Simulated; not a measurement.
# W: a line through a two-coordinate scan, part 2 of 2

Aim: follow the energy of W (Fm-3m, No. 225; 6 atoms in the cell) along one coordinate, opening across the cut, with the other held at slide along a1 + 0 a2 (2.855 Å) = 0.167.

DFT PBE, scalar-relativistic, plane waves, PAW.

### Step 9. Variant: mp_grid.shift [0.5, 0.5, 0.5], dispersion d3bjatm, eigensolver.kind davidson, ecutwfc left out

File input.yaml:

```yaml
crystal:
  lattice:
    - [2.0185928054, -2.0185928054, 0.0]
    - [2.0185928054, 0.0, -2.0185928054]
    - [8.9881536249, 8.3152893565, 8.6517214907]
  atoms:
    - { symbol: W, position: [0.6537072093, 0.6666666667, 0.0777567443] }
    - { symbol: W, position: [-0.1425799553, 0.0, 0.8554797318] }
    - { symbol: W, position: [0.2944497764, 0.3333333333, 0.2333013418] }
    - { symbol: W, position: [0.5759349105, 0.6666666667, 0.5443905368] }
    - { symbol: W, position: [-0.0648076565, 0.0, 0.3888459393] }
    - { symbol: W, position: [0.2166774776, 0.3333333333, 0.6999351343] }
kpoints:
  mp_grid: { grid: [17, 17, 3], shift: [0.5, 0.5, 0.5] }
hamiltonian:
  xc: pbe
  pseudopotentials: { kind: paw, paw: { folder: soft_1 } }
  dispersion: d3bjatm
scf:
  occupations: { method: gaussian, width: 0.15 }
  eigensolver: { kind: davidson }
output:
  forces: true
  eigenvalues: true
  stress: true
```

Started as:

```sh
$ dft run input.yaml --threads 2 --pin off --max-ram 4096MiB --backend cpu --events-out ev --progress --plain --runs-dir out
```

Standard output, shortened:

```text
Warning: RAYON_NUM_THREADS=2 ignored (pool sized by the plan → 2); use --threads N
[...]
Pseudopotentials: kind: paw
Pseudopotential: W, paw, valence charge 14, recommended cutoff 420 eV (normal), <dir>
Functional definition: PBE
[...]
Crystal: 6 atoms, lattice volume = 105.760 Å³
Basis set: ecut = 420 eV, 2073 PW (Γ), exchange–correlation on 40×40×216 points (8 copies of the dense FFT grid, shifted against one another)
Bands: 51, of which v1, the nominal top of the filled ones, is band 42 counted from 1 (41 counted from 0)
Symmetry: 2 space group operations
Space group: P-1 (ITA 2), of the structure as read, at distance tolerance 4.7e-5 Å
k-points: 434 of 867
[...]
SCF iter   1: F=—  HF=-62316.521804 eV  |F-HF|=—  |Δ(HF+E_count)|=         —  Δρ=6.15e-2  dr2=2.99e1  ethr=1.00e-1  ⟨swp⟩=3.6  Hψ=60024  notcnv=0
[...]
SCF iter   9: F=-62314.745676 eV  HF=-62314.745676 eV  |F-HF|=2.00e-9  |Δ(HF+E_count)|=   1.35e-8  Δρ=2.39e-6  dr2=8.17e-9  ethr=4.96e-11  ⟨swp⟩=4.8  Hψ=58521  notcnv=0  defer=2
[...]
SCF converged after 9 iterations
Free energy (F): -62314.745676 eV
[...]
E sigma→0 (E₀):  -62314.697334 eV
Entropy (-TS):   -0.096683 eV (-16.114 meV/atom)
Fermi energy:    19.399781 eV
[...]
--- Forces (eV/Å), atoms counted from 1 ---
  atom   1  W     -0.94295322    -0.82312106    -0.78769811
  atom   2  W      0.94295322     0.82312106     0.78769811
  atom   3  W      0.17265182     0.14304775     0.13982115
  atom   4  W     -0.14041992    -0.10584278    -0.12382012
  atom   5  W      0.14041992     0.10584278     0.12382012
  atom   6  W     -0.17265182    -0.14304775    -0.13982115
[...]
--- Stress (GPa, compression-positive) ---
      -12.158024       1.560173       1.393783
        1.560173     -12.117682       1.769503
        1.393783       1.769503     -11.505791
  P = ⅓ Tr σ = -11.9272 GPa (-119.272 kbar)
--- Band table (eV; the first three rows and the last of 434) ---
[...]
```

Wall time 3.1 min (2 threads of Arm Neoverse N1, shared host); peak memory 1.3 GiB.

```tsv
run	ending	energy change	pressure (GPa)	gap (eV)	force (eV/Å)	cycles	time
step 8	converged	0	-7.1	0.00	1.50	8	2 min
variant	converged	-564.2 meV/atom (dispersion and other settings together)	-11.9	0.00	1.48	9	3.1 min
```

Changing the k-point mesh, dispersion term and solver moves the energy by -564.2 meV/atom, and the pressure goes from -7.1 to -11.9 GPa and the largest force goes from 1.50 to 1.48 eV/Å. Cost: 9 SCF cycles against 8, 3.1 min against 2 min.

### Step 10. Point (0.167, 2.20 Å)

File input.yaml:

```yaml
crystal:
  lattice:
    - [2.0185928054, -2.0185928054, 0.0]
    - [2.0185928054, 0.0, -2.0185928054]
    - [9.680973948, 9.0081096795, 9.3445418137]
  atoms:
    - { symbol: W, position: [0.6546680456, 0.6666666667, 0.0719917262] }
    - { symbol: W, position: [-0.1320088334, 0.0, 0.7920530003] }
    - { symbol: W, position: [0.2973326698, 0.3333333333, 0.216003981] }
    - { symbol: W, position: [0.5826619182, 0.6666666667, 0.5040284907] }
    - { symbol: W, position: [-0.060002706, 0.0, 0.3600162358] }
    - { symbol: W, position: [0.2253265424, 0.3333333333, 0.6480407455] }
basis:
  ecutwfc: 420
kpoints:
  mp_grid: { grid: [17, 17, 3] }
hamiltonian:
  xc: pbe
  pseudopotentials: { kind: paw, paw: { folder: soft_1 } }
scf:
  occupations: { method: gaussian, width: 0.15 }
output:
  forces: true
  stress: true
  eigenvalues: true
  write_density: true
  write_potential: true
  elf: true
  volumetric_format: npy
```

Started as:

```sh
$ dft run input.yaml --threads 2 --pin off --max-ram 4096MiB --backend cpu --events-out ev --progress --plain --runs-dir out
```

Standard output, shortened:

```text
Warning: RAYON_NUM_THREADS=2 ignored (pool sized by the plan → 2); use --threads N
[...]
[... 3 set-up lines as earlier in the session ...]
[...]
Crystal: 6 atoms, lattice volume = 114.229 Å³
Basis set: ecut = 420 eV, 2253 PW (Γ), exchange–correlation on 40×40×240 points (8 copies of the dense FFT grid, shifted against one another)
Bands: 51, of which v1, the nominal top of the filled ones, is band 42 counted from 1 (41 counted from 0)
[... 1 set-up line as earlier in the session ...]
Space group: P-1 (ITA 2), of the structure as read, at distance tolerance 4.9e-5 Å
k-points: 434 of 867
[...]
SCF iter   1: F=—  HF=-62312.814597 eV  |F-HF|=—  |Δ(HF+E_count)|=         —  Δρ=5.99e-2  dr2=4.62e1  ethr=3.10e-3  ⟨swp⟩=5.4  Hψ=84249  notcnv=0
[...]
SCF iter   9: F=-62310.542687 eV  HF=-62310.542687 eV  |F-HF|=1.90e-8  |Δ(HF+E_count)|=   6.22e-8  Δρ=3.81e-6  dr2=3.48e-8  ethr=1.19e-10  ⟨swp⟩=16.6  Hψ=160142  notcnv=0
[...]
SCF converged after 9 iterations
Free energy (F): -62310.542687 eV
[...]
E sigma→0 (E₀):  -62310.495969 eV
Entropy (-TS):   -0.093435 eV (-15.572 meV/atom)
Fermi energy:    17.621544 eV
[...]
--- Forces (eV/Å), atoms counted from 1 ---
  atom   1  W     -0.29719956    -0.28649791    -0.28601091
  atom   2  W      0.29719956     0.28649791     0.28601091
  atom   3  W      0.05514331     0.05358487     0.05324564
  atom   4  W     -0.12232168    -0.12095605    -0.12163751
  atom   5  W      0.12232168     0.12095605     0.12163751
  atom   6  W     -0.05514331    -0.05358487    -0.05324564
[...]
--- Stress (GPa, compression-positive) ---
       -6.451339       2.878418       2.862422
        2.878418      -6.428108       2.904548
        2.862422       2.904548      -6.402391
  P = ⅓ Tr σ = -6.4273 GPa (-64.273 kbar)
--- Band table (eV; the first three rows and the last of 434) ---
[...]
```

Wall time 3.4 min (2 threads of Arm Neoverse N1, shared host); peak memory 1.6 GiB.

Density in a lattice plane of the grid's cell (edges 2.85 and 16.19 Å, at 0.333 of the third edge), which holds W.

Ten even steps from ' ' (0.03 e/Å³) to '@' (5.81 e/Å³):
```
            
            
            
      ..::..
            
  ::..      
++@@@@--    
..--::      
            
        ::..
            
            
        ....
            
..++##::    
..%%@@++    
            
          ..
        ....
            
```
Columns run along the first of these edges and rows up along the second, over one cell in 6 and 20 even steps from the bottom left corner. Atoms in the plane (fractional): W at (0.30, 0.22), W at (0.23, 0.65).

ELF in the same plane.

Ten even steps from ' ' (0.11) to '@' (0.70):
```
            
..::..      
++%%**::....
::**==--**==
==**++::....
::++==::++--
@@::**##--::
::##**::====
==##**--....
::++++::++++
--====--::::
::====::::::
::++**::==++
==++++==::::
::@@@@**::==
==%%==@@..--
--::::::==++
..==**--..::
::==##==--==
::++##++::  
```
Columns run along the first of these edges and rows up along the second, over one cell in 6 and 20 even steps from the bottom left corner. Atoms in the plane (fractional): W at (0.30, 0.22), W at (0.23, 0.65).

Both are smooth fields of the valence electrons: close to the nuclei they are not physical.

Maxima of ELF outside the ion cores: 0.63 between the atoms, 1.8 Å from W.

Energy on the map's scale: 4.81 J/m².

### Step 11. The line in numbers

What follows sums up all 2 parts.

```
opening across the cut (Å)  step  energy (J/m²)  slope (J/m² per Å)  pressure (GPa)  largest force on an atom (eV/Å)
                     −0.25     3           0.37                −4.9             7.3                             2.30
                      0.00     4          −0.11                 0.4             0.3                             0.56
                      0.40     6           0.88                 3.7            −5.1                             2.01
                      1.00     8           2.95                 2.7            −7.1                             1.50
                      2.20    10           4.81                 0.7            −6.4                             0.50
```

Energies count from the perfect crystal. Slopes come from the forces (and the stress, where the cell changes), not from differences of energies.

```tsv
run	outcome
step 5, run with ecutrho_ratio 4 (against step 4)	0.0 meV/atom
step 7, run with xc_grid 4, ecutwfc left out (against step 6)	0.0 meV/atom
step 9, run with mp_grid.shift [0.5, 0.5, 0.5], dispersion d3bjatm, eigensolver.kind davidson, ecutwfc left out (against step 8)	-564.2 meV/atom; the pressure goes from -7.1 to -11.9 GPa; the largest force goes from 1.50 to 1.48 eV/Å
```

In words: The lowest point computed on the line is at 0.00 Å, −0.11 J/m² from the zero. Energies and slopes round the minimum, fitted together, put the minimum at −0.027 Å, with a curvature of about 16 J/m² per Å². The highest point computed, at 2.20 Å, lies 4.92 J/m² above the lowest. This is one cut through a surface in two coordinates; it holds the lowest point sampled, which need not be a minimum. The runs treat W without spin-orbit coupling.
